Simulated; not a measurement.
**CH4AlCl + SiCl4: a complex and its separated parts**

Aim: how far the complex at one end of a reaction step lies below its separated, relaxed parts, level by level.

The runs use an electronic-structure code, Gaussian basis; PBE0-D4/def2-TZVP structures, single points in def2-TZVPP, no counterpoise correction.

Levels: SPW92, PBE-D4, BLYP-D4, r2SCAN-D4, B97M-V, PBE0-D4, B3LYP-D4, r2SCAN0-D4, BHLYP-D4, CAM-B3LYP-D4, wB97X-V, wB97M-V, B2PLYP, PBE-QIDH, RPA on PBE, Hartree-Fock, MP2, CCSD, CCSD(T).

Cores are frozen in the correlated methods. B3LYP uses VWN-RPA correlation. B2PLYP carries no dispersion term here.

94 further runs of the same task are left out: 94 set aside as unsound or not needed.

## (1) The starting structure

The complex: 12 atoms, charge 0, spin multiplicity 1.

Atoms are counted from 1 here; the program's logs count them from 0.

Bond lengths: Al1–Cl2 2.702 Å, Al1–C3 1.943 Å, Al1–Cl4 2.120 Å, Al1–H6 1.582 Å, Cl2–Si5 2.064 Å, C3–H10 1.095 Å, C3–H11 1.093 Å, C3–H12 1.093 Å, Si5–Cl7 2.005 Å, Si5–Cl8 2.016 Å, Si5–Cl9 2.011 Å. Angles: Cl2–Al1–C3 94.4°, Cl2–Al1–Cl4 97.6°, Cl2–Al1–H6 92.3°, C3–Al1–Cl4 117.9°, C3–Al1–H6 124.8°, Cl4–Al1–H6 115.3°, Al1–Cl2–Si5 104.3°, Al1–C3–H10 110.0°, Al1–C3–H11 112.0°, Al1–C3–H12 111.9°, H10–C3–H11 107.0°, H10–C3–H12 107.3°, H11–C3–H12 108.4°, Cl2–Si5–Cl7 109.0°, Cl2–Si5–Cl8 106.4°, Cl2–Si5–Cl9 108.6°, Cl7–Si5–Cl8 110.8°, Cl7–Si5–Cl9 111.5° and more.

As a file:

```xyz
12

Al   -1.1180    0.6474   -0.2078
Cl    0.7022   -1.1565    0.6485
C    -1.9806   -0.5847   -1.4376
Cl   -2.0553    1.0058    1.6593
Si    2.3528   -0.0188    1.1402
H     0.0064    1.6854   -0.6094
Cl    1.7756    1.4958    2.3207
Cl    3.6185   -1.2457    2.1182
Cl    3.2002    0.6500   -0.5560
H    -2.8244   -0.0921   -1.9320
H    -2.3804   -1.4626   -0.9235
H    -1.2971   -0.9241   -2.2206
```

Its parts: CH4AlCl holds atoms 1, 3, 4, 6, 10, 11, 12; SiCl4 holds atoms 2, 5, 7, 8, 9. Each part counts its atoms afresh in its own runs.

## (2) Relaxing CH4AlCl alone

Input file relax-a/in.yaml:

```yaml
crystal:
  periodic: [false, false, false]
  atoms:
    - {symbol: Al, position_ang: [-1.117979, 0.647421, -0.207765]}
    - {symbol: C, position_ang: [-1.980604, -0.584716, -1.437574]}
    - {symbol: Cl, position_ang: [-2.055273, 1.005757, 1.659263]}
    - {symbol: H, position_ang: [0.006406, 1.685440, -0.609440]}
    - {symbol: H, position_ang: [-2.824401, -0.092057, -1.932046]}
    - {symbol: H, position_ang: [-2.380402, -1.462631, -0.923459]}
    - {symbol: H, position_ang: [-1.297081, -0.924146, -2.220617]}
basis:
  gaussian: {orbitals: def2-TZVP}
hamiltonian: {xc: pbe0, dispersion: d4}
relax: {f_tol: 0.005, max_steps: 200}
```

The run is started by

```sh
> dft run in.yaml --threads 4 --pin off --events-out ev --progress --plain --max-ram 66560MiB --backend cpu
```

Log, cut to the lines that bear on the results:

```text
Functional definition: PBE0
  name "PBE0"
  cite "Adamo & Barone, J. Chem. Phys. 110, 6158 (1999) doi:10.1063/1.478522"
  cite "Perdew, Burke & Ernzerhof, Phys. Rev. Lett. 77, 3865 (1996) doi:10.1103/PhysRevLett.77.3865"
  parent pbe
[...]
903 factors; their error is unknown
[...]
mean field -20216.09896524 eV, -742.9279340086 hartree, gradient 6.7e-5 eV, S^2 0.000000; 0 other end points of the search recorded, 0 dependent functions left out
[...]
reference -20216.09899602 eV, -742.9279351397 hartree; 20, 20 occupied and 109, 109 virtual orbitals, 903 factors
[...]
Total energy: -20216.23394107 eV, -742.9328942788 hartree
Atom 0 at    -1.179979     0.717271    -0.244681 Å, force     0.001046     0.002382     0.000574 eV/Å
Atom 1 at    -1.986945    -0.572915    -1.444950 Å, force    -0.000016     0.002622    -0.000839 eV/Å
Atom 2 at    -2.104627     1.059192     1.615782 Å, force    -0.000227    -0.000842    -0.000784 eV/Å
Atom 3 at     0.120513     1.563477    -0.537915 Å, force    -0.001375    -0.002038     0.000205 eV/Å
Atom 4 at    -2.917372    -0.171816    -1.861242 Å, force     0.003120    -0.003088     0.001193 eV/Å
Atom 5 at    -2.250485    -1.494040    -0.917666 Å, force     0.000725     0.001931    -0.001614 eV/Å
Atom 6 at    -1.330438    -0.826101    -2.280967 Å, force    -0.003274    -0.000967     0.001265 eV/Å
Dipole moment:     0.047874    -0.159556    -0.346323 e Å
```

Run time: 16 s. Hardware: 4 threads of AMD EPYC 7R13, shared host; peak memory 0.93 GiB.

The steps of the relaxation:

```
step  energy from step 1 (eV)  largest force component (eV/Å)
   1                   0.0000                          0.4780
   2                  -0.0362                          0.1334
   3                  -0.0394                          0.0452
   4                  -0.0398                          0.0765
   5                  -0.0401                          0.0163
   6                  -0.0401                          0.0089
   7                  -0.0401                          0.0014
   8                  -0.0401                          0.0078
   9                  -0.0401                          0.0102
  10                  -0.0401                          0.0207
  11                  -0.0402                          0.0147
  12                  -0.0402                          0.0044
  13                  -0.0402                          0.0042
  14                  -0.0401                          0.0627
  15                  -0.0402                          0.0033
```

Close pairs (by a distance rule), those that changed most:

| bond | before (Å) | after (Å) | change (Å) |
| --- | --- | --- | --- |
| Al1–Cl3 | 2.120 | 2.106 | -0.014 |
| Al1–C2 | 1.943 | 1.938 | -0.005 |
| Al1–H4 | 1.582 | 1.579 | -0.003 |
| C2–H7 | 1.093 | 1.093 | -0.001 |
| C2–H6 | 1.093 | 1.094 | +0.000 |
| C2–H5 | 1.095 | 1.095 | +0.000 |

## (3) Relaxing SiCl4 alone

Input file relax-b/in.yaml:

```yaml
crystal:
  periodic: [false, false, false]
  atoms:
    - {symbol: Cl, position_ang: [0.702151, -1.156506, 0.648488]}
    - {symbol: Si, position_ang: [2.352828, -0.018768, 1.140250]}
    - {symbol: Cl, position_ang: [1.775560, 1.495824, 2.320688]}
    - {symbol: Cl, position_ang: [3.618454, -1.245743, 2.118167]}
    - {symbol: Cl, position_ang: [3.200241, 0.650025, -0.555957]}
basis:
  gaussian: {orbitals: def2-TZVP}
hamiltonian: {xc: pbe0, dispersion: d4}
relax: {f_tol: 0.005, max_steps: 200}
```

The run is started by

```sh
> dft run in.yaml --threads 4 --pin off --events-out ev --progress --plain --max-ram 66560MiB --backend cuda --devices 0, --max-vram 37GiB
```

Log, cut to the lines that bear on the results:

```text
[... 5 set-up lines as earlier in the session ...]
[...]
1340 factors; their error is unknown
[...]
mean field -57956.12954864 eV, -2129.8484768371 hartree, gradient 1.7e-5 eV, S^2 0.000000; 0 other end points of the search recorded, 0 dependent functions left out
[...]
Atom 1 at     2.329860    -0.055034     1.134334 Å, force    -0.000197     0.000054    -0.000100 eV/Å
Atom 2 at     1.783335     1.492294     2.314807 Å, force     0.000101    -0.000046    -0.000047 eV/Å
Atom 3 at     3.641013    -1.230049     2.127612 Å, force     0.000077     0.000007     0.000041 eV/Å
Atom 4 at     3.200183     0.654435    -0.546622 Å, force     0.000028     0.000015     0.000098 eV/Å
Dipole moment:     0.000019    -0.000007     0.000011 e Å
```

Wall time 7 s (1 × a share of an NVIDIA H100 with 4 threads of AMD EPYC 7R13, shared host); peak host memory 0.93 GiB.

The steps of the relaxation:

| step | energy from step 1 (eV) | largest force component (eV/Å) |
| --- | --- | --- |
| 1 | 0.0000 | 0.8432 |
| 2 | -0.0237 | 0.2219 |
| 3 | -0.0277 | 0.1023 |
| 4 | -0.0289 | 0.0137 |
| 5 | -0.0289 | 0.0002 |

Distances of close pairs at the start and the end, largest changes first:

```
   bond  before (Å)  after (Å)  change (Å)
Cl1–Si2       2.064      2.021      -0.043
Si2–Cl3       2.005      2.021      +0.016
Si2–Cl5       2.011      2.021      +0.011
Si2–Cl4       2.016      2.021      +0.006
```

## (4) SPW92/def2-TZVPP

Input file parta/in.yaml:

```yaml
crystal:
  periodic: [false, false, false]
  atoms:
    - {symbol: Al, position_ang: [-1.179979, 0.717271, -0.244681]}
    - {symbol: C, position_ang: [-1.986945, -0.572915, -1.444950]}
    - {symbol: Cl, position_ang: [-2.104627, 1.059192, 1.615782]}
    - {symbol: H, position_ang: [0.120513, 1.563477, -0.537915]}
    - {symbol: H, position_ang: [-2.917372, -0.171816, -1.861242]}
    - {symbol: H, position_ang: [-2.250485, -1.494040, -0.917666]}
    - {symbol: H, position_ang: [-1.330438, -0.826101, -2.280967]}
basis:
  gaussian: {orbitals: def2-TZVPP}
hamiltonian: {xc: lda}
```

Input file partb/in.yaml:

```yaml
crystal:
  periodic: [false, false, false]
  atoms:
    - {symbol: Cl, position_ang: [0.694843, -1.136815, 0.641505]}
    - {symbol: Si, position_ang: [2.329860, -0.055034, 1.134334]}
    - {symbol: Cl, position_ang: [1.783335, 1.492294, 2.314807]}
    - {symbol: Cl, position_ang: [3.641013, -1.230049, 2.127612]}
    - {symbol: Cl, position_ang: [3.200183, 0.654435, -0.546622]}
basis:
  gaussian: {orbitals: def2-TZVPP}
hamiltonian: {xc: lda}
```

The same command starts each run, in its folder.

The run is started by

```sh
> dft run in.yaml --threads 4 --pin off --events-out ev --progress --plain --max-ram 66560MiB --backend cpu
```

parta printed, cut to the lines that bear on the results:

```text
Functional definition: SPW92
  name "SPW92"
  cite "Dirac, Proc. Camb. Phil. Soc. 26, 376 (1930) doi:10.1017/S0305004100016108"
  cite "Slater, Phys. Rev. 81, 385 (1951) doi:10.1103/PhysRev.81.385"
  cite "Perdew & Wang, Phys. Rev. B 45, 13244 (1992) doi:10.1103/PhysRevB.45.13244"
[...]
979 factors; their error is unknown
[...]
mean field -20144.75737286 eV, -740.3061788455 hartree, gradient 2.7e-5 eV, S^2 0.000000; 0 other end points of the search recorded, 0 dependent functions left out
reference -20144.75741187 eV, -740.3061802793 hartree; 20, 20 occupied and 151, 151 virtual orbitals, 979 factors
Total energy: -20144.75741187 eV, -740.3061802793 hartree
```

partb printed, cut to the lines that bear on the results:

```text
[... 5 set-up lines as earlier in the session ...]
[...]
1464 factors; their error is unknown
[...]
mean field -57783.01201167 eV, -2123.4865246964 hartree, gradient 1.7e-5 eV, S^2 0.000000; 0 other end points of the search recorded, 0 dependent functions left out
reference -57783.01204714 eV, -2123.4865260000 hartree; 41, 41 occupied and 169, 169 virtual orbitals, 1464 factors
Total energy: -57783.01204714 eV, -2123.4865260000 hartree
```

Times: 0.6 s (parta), 0.91 s (partb) on 4 threads of AMD EPYC 7R13, shared host; peak memory 0.93 GiB.

## (5) PBE-D4/def2-TZVPP

The same edit goes into each in.yaml of step 4 (parta, partb):

```diff
-hamiltonian: {xc: lda}
+hamiltonian: {xc: pbe, dispersion: d4}
```

The same command starts each run, in its folder.

The run is started by

```sh
> dft run in.yaml --threads 4 --pin off --events-out ev --progress --plain --max-ram 66560MiB --backend cpu
```

Output in parta, cut to the lines that bear on the results:

```text
Functional definition: PBE
  name "PBE"
[... 2 set-up lines as earlier in the session ...]
[...]
979 factors; their error is unknown
[...]
mean field -20214.23504472 eV, -742.8594361928 hartree, gradient 2.2e-5 eV, S^2 0.000000; 0 other end points of the search recorded, 0 dependent functions left out
reference -20214.23508676 eV, -742.8594377377 hartree; 20, 20 occupied and 151, 151 virtual orbitals, 979 factors
Total energy: -20214.34686355 eV, -742.8635454592 hartree
```

Log of partb, cut to the lines that bear on the results:

```text
[... 4 set-up lines as earlier in the session ...]
[...]
1464 factors; their error is unknown
[...]
mean field -57951.37287717 eV, -2129.6736723846 hartree, gradient 1.7e-5 eV, S^2 0.000000; 0 other end points of the search recorded, 0 dependent functions left out
reference -57951.37291493 eV, -2129.6736737724 hartree; 41, 41 occupied and 169, 169 virtual orbitals, 1464 factors
Total energy: -57951.64329708 eV, -2129.6836101329 hartree
```

Times: 0.8 s (parta), 1.4 s (partb) on 4 threads of AMD EPYC 7R13, shared host; peak memory 0.93 GiB.

## (6) BLYP-D4/def2-TZVPP

The same edit goes into each in.yaml of step 5 (parta, partb):

```diff
-hamiltonian: {xc: pbe, dispersion: d4}
+hamiltonian: {xc: {name: BLYP}, dispersion: d4}
```

One command serves all of them, each in its own folder.

The run is started by

```sh
> dft run in.yaml --threads 4 --pin off --events-out ev --progress --plain --max-ram 66560MiB --backend cpu
```

parta printed, cut to the lines that bear on the results:

```text
Functional definition: BLYP
  name "BLYP"
  cite "Becke, Phys. Rev. A 38, 3098 (1988) doi:10.1103/PhysRevA.38.3098"
  cite "Lee, Yang & Parr, Phys. Rev. B 37, 785 (1988) doi:10.1103/PhysRevB.37.785"
[...]
979 factors; their error is unknown
[...]
mean field -20224.11074586 eV, -743.2223615159 hartree, gradient 3.2e-5 eV, S^2 0.000000; 0 other end points of the search recorded, 0 dependent functions left out
reference -20224.11110526 eV, -743.2223747234 hartree; 20, 20 occupied and 151, 151 virtual orbitals, 979 factors
Total energy: -20224.35297925 eV, -743.2312634287 hartree
```

partb printed, cut to the lines that bear on the results:

```text
[... 4 set-up lines as earlier in the session ...]
[...]
1464 factors; their error is unknown
[...]
mean field -57975.25611140 eV, -2130.5513650539 hartree, gradient 2.9e-5 eV, S^2 0.000000; 0 other end points of the search recorded, 0 dependent functions left out
reference -57975.25649033 eV, -2130.5513789794 hartree; 41, 41 occupied and 169, 169 virtual orbitals, 1464 factors
Total energy: -57975.83960854 eV, -2130.5728081782 hartree
```

Times: 0.75 s (parta), 1.3 s (partb) on 4 threads of AMD EPYC 7R13, shared host; peak memory 0.93 GiB.

## (7) r2SCAN-D4/def2-TZVPP

Each input of step 6 (parta, partb) changes in the same lines:

```diff
-hamiltonian: {xc: {name: BLYP}, dispersion: d4}
+hamiltonian: {xc: r2scan, dispersion: d4}
```

The same command starts each run, in its folder.

The run is started by

```sh
> dft run in.yaml --threads 4 --pin off --events-out ev --progress --plain --max-ram 66560MiB --backend cpu
```

Output in parta, cut to the lines that bear on the results:

```text
Functional definition: r2SCAN
  name "r2SCAN"
  cite "Furness, Kaplan, Ning, Perdew & Sun, J. Phys. Chem. Lett. 11, 8208 (2020) doi:10.1021/acs.jpclett.0c02405"
  cite "Furness, Kaplan, Ning, Perdew & Sun, J. Phys. Chem. Lett. 11, 9248 (2020) doi:10.1021/acs.jpclett.0c03077"
  parent r2scan
[...]
979 factors; their error is unknown
[...]
mean field -20222.57683313 eV, -743.1659912625 hartree, gradient 5.2e-5 eV, S^2 0.000000; 0 other end points of the search recorded, 0 dependent functions left out
reference -20222.57684513 eV, -743.1659917035 hartree; 20, 20 occupied and 151, 151 virtual orbitals, 979 factors
Total energy: -20222.60332001 eV, -743.1669646374 hartree
```

partb printed, cut to the lines that bear on the results:

```text
[... 5 set-up lines as earlier in the session ...]
[...]
1464 factors; their error is unknown
[...]
mean field -57971.99862867 eV, -2130.4316547718 hartree, gradient 5.5e-5 eV, S^2 0.000000; 0 other end points of the search recorded, 0 dependent functions left out
reference -57971.99863764 eV, -2130.4316551011 hartree; 41, 41 occupied and 169, 169 virtual orbitals, 1464 factors
Total energy: -57972.05720503 eV, -2130.4338074130 hartree
```

They took 1.4 s (parta), 2.6 s (partb) on 4 threads of AMD EPYC 7R13, shared host; peak memory 0.93 GiB.

## (8) B97M-V/def2-TZVPP

Each input of step 7 (parta, partb) changes in the same lines:

```diff
-hamiltonian: {xc: r2scan, dispersion: d4}
+hamiltonian: {xc: {name: B97M-V}}
```

The same command starts each run, in its folder.

The run is started by

```sh
> dft run in.yaml --threads 4 --pin off --events-out ev --progress --plain --max-ram 66560MiB --backend cpu
```

Output in parta, cut to the lines that bear on the results:

```text
Functional definition: B97M-V
  name "B97M-V"
  cite "Mardirossian & Head-Gordon, J. Chem. Phys. 142, 074111 (2015) doi:10.1063/1.4907719"
  cite "Becke, J. Chem. Phys. 107, 8554 (1997) doi:10.1063/1.475007"
  cite "Vydrov & Van Voorhis, J. Chem. Phys. 133, 244103 (2010) doi:10.1063/1.3521275"
  # Of w^i u^j: cxij and so on, Table III.
[...]
  gx(w, u) = cx00 + cx01*u + cx02*u^2 + (cx10 + cx11*u)*w
[...]
  gos(w, u) = cos00 + cos01*u + cos03*u^3 + cos10*w + cos32*w^3*u^2
[...]
      + integral(e_c_pw_mod_opposite_spin*gos(b97_w_opposite, b97_u_opposite)) + vv10(b, c)
979 factors; their error is unknown
[...]
mean field -20220.17915769 eV, -743.0778783153 hartree, gradient 1.8e-5 eV, S^2 0.000000; 0 other end points of the search recorded, 0 dependent functions left out
reference -20220.17921625 eV, -743.0778804675 hartree; 20, 20 occupied and 151, 151 virtual orbitals, 979 factors
Total energy: -20220.17921625 eV, -743.0778804675 hartree
```

Log of partb, cut to the lines that bear on the results:

```text
[... 5 set-up lines as earlier in the session ...]
  # Of w^i u^j: cxij and so on, Table III.
[...]
  gx(w, u) = cx00 + cx01*u + cx02*u^2 + (cx10 + cx11*u)*w
[...]
  gos(w, u) = cos00 + cos01*u + cos03*u^3 + cos10*w + cos32*w^3*u^2
[...]
      + integral(e_c_pw_mod_opposite_spin*gos(b97_w_opposite, b97_u_opposite)) + vv10(b, c)
1464 factors; their error is unknown
[...]
mean field -57960.98388131 eV, -2130.0268702724 hartree, gradient 1.8e-5 eV, S^2 0.000000; 0 other end points of the search recorded, 0 dependent functions left out
reference -57960.98392976 eV, -2130.0268720528 hartree; 41, 41 occupied and 169, 169 virtual orbitals, 1464 factors
Total energy: -57960.98392976 eV, -2130.0268720528 hartree
```

Wall times: 2.3 s (parta), 4 s (partb) on 4 threads of AMD EPYC 7R13, shared host; peak memory 0.93 GiB.

## (9) PBE0-D4/def2-TZVPP

The same edit goes into each in.yaml of step 8 (parta, partb):

```diff
-hamiltonian: {xc: {name: B97M-V}}
+hamiltonian: {xc: pbe0, dispersion: d4}
+output: {orbitals: {seedname: orbitals}}
```

The same command starts each run, in its folder.

The run is started by

```sh
> dft run in.yaml --threads 4 --pin off --events-out ev --progress --plain --max-ram 66560MiB --backend cpu
```

Log of parta, cut to the lines that bear on the results:

```text
[... 5 set-up lines as earlier in the session ...]
[...]
1041 factors; their error is unknown
[...]
mean field -20216.17761248 eV, -742.9308242413 hartree, gradient 4.9e-5 eV, S^2 0.000000; 0 other end points of the search recorded, 0 dependent functions left out
reference -20216.17764335 eV, -742.9308253756 hartree; 20, 20 occupied and 151, 151 virtual orbitals, 1041 factors
Total energy: -20216.27251446 eV, -742.9343118247 hartree
```

Log of partb, cut to the lines that bear on the results:

```text
[... 5 set-up lines as earlier in the session ...]
[...]
1591 factors; their error is unknown
[...]
mean field -57956.16492141 eV, -2129.8497767621 hartree, gradient 3.5e-5 eV, S^2 0.000000; 0 other end points of the search recorded, 0 dependent functions left out
reference -57956.16494933 eV, -2129.8497777882 hartree; 41, 41 occupied and 169, 169 virtual orbitals, 1591 factors
Total energy: -57956.39660769 eV, -2129.8582910760 hartree
```

Times: 1.2 s (parta), 2.4 s (partb) on 4 threads of AMD EPYC 7R13, shared host; peak memory 0.93 GiB.

(Continued in part 2 of 3.)
